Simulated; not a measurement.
# Ir3Rh: from a guess to a relaxed structure, part 3 of 3

Aim: relax a trial structure of Ir3Rh and see where it ends.

DFT PBE, scalar-relativistic, plane waves, PAW. The steps go on from the part before.

## Step 6: Changed: hubbard.sites [{species: Ir, l: d, u_eff: 1.0}], hubbard.double_counting fll

File input.yaml:

```yaml
crystal:
  lattice:
    - [2.7414767959, 0.0, 0.0]
    - [-1.3707383979, 2.3741885492, 0.0]
    - [0.0, 0.0, 8.8734077363]
  atoms:
    - { symbol: Ir, position: [0.3333333333, 0.6666666667, 0.7503480899] }
    - { symbol: Ir, position: [0.3333333333, 0.6666666667, 0.2496519101] }
    - { symbol: Ir, position: [0.6666666667, 0.3333333333, 0.5] }
    - { symbol: Rh, position: [0.6666666667, 0.3333333333, 0.0] }
basis:
  ecutwfc: 420
kpoints:
  mp_grid: { grid: [18, 18, 6] }
hamiltonian:
  xc: pbe
  hubbard: { sites: [{ species: Ir, l: d, u_eff: 1.0 }], double_counting: fll }
scf:
  occupations: { method: gaussian, width: 0.1 }
output:
  forces: true
  eigenvalues: true
  stress: true
```

On the command line:

```
$ dft run input.yaml --threads 1 --pin off --max-ram 2560MiB --backend cpu --events-out ev --progress --plain --runs-dir out
```

What it wrote, shortened:

```text
Warning: RAYON_NUM_THREADS=1 ignored (pool sized by the plan → 1); use --threads N
Ir: projections on atomic orbitals take those of the free atom [Kr 4d10 4f14] 5s2 5p6 5d7 6s2, of charge +0.00 (hamiltonian.pseudopotentials.projection_atoms); the dataset's partial waves leave at most 8.4e-5 of an orbital's norm unspanned inside its sphere
[...]
  atom   1  Ir    -0.00000000     0.00000000     0.01154564
  atom   2  Ir    -0.00000000     0.00000000    -0.01154564
  atom   3  Ir     0.00000000     0.00000000     0.00000000
  atom   4  Rh     0.00000000     0.00000000     0.00000000
[...]
--- Stress (GPa, compression-positive) ---
       -0.277093       0.000000       0.000000
        0.000000      -0.277093       0.000000
        0.000000       0.000000      -0.260218
  P = ⅓ Tr σ = -0.2715 GPa (-2.715 kbar)
--- Band table (eV; the first three rows and the last of 148) ---
[...]
Occupation matrices written to <dir>
```

Run time: 40 s. Hardware: 1 thread of Arm Neoverse V2, shared host; peak memory 0.65 GiB.

| run | ending | energy change | pressure (GPa) | gap (eV) | force (eV/Å) | cycles | time |
| --- | --- | --- | --- | --- | --- | --- | --- |
| step 5 | converged | 0 | 0.0 | 0.00 | 0.00 | - | 2.7 min |
| variant | converged | +633.4 meV/atom (U changed: no physical gain or loss) | -0.3 | 0.00 | 0.01 | 12 | 40 s |

Changing the Hubbard U moves the energy by +633.4 meV/atom. The U term adds an energy of its own, so the shift says nothing about which run is better.

## Step 7: What came out

What follows sums up all 3 parts. Changes of volume or cell count from the first structure of part 1.

| quantity | value |
| --- | --- |
| symmetry at the end (tolerance 0.05 Å) | space group P-6m2 (No. 187) |
| conventional cell | a = 2.741 Å, b = 2.741 Å, c = 8.873 Å, α = 90.00°, β = 90.00°, γ = 120.00° |
| volume | 14.44 Å³/atom |
| energy over the elements | +0.05 eV/atom |
| gap on the mesh | none (metal) |

What this shows: The space group P-6m2 (No. 187) is kept, and the volume per atom grows by 2.7 % from the first guess. With a positive formation energy it can't be a ground state. No finished test with a distortion of lower symmetry is shown, so the end may be a saddle point. The runs treat Ir without spin-orbit coupling. Other magnetic orders were not searched.
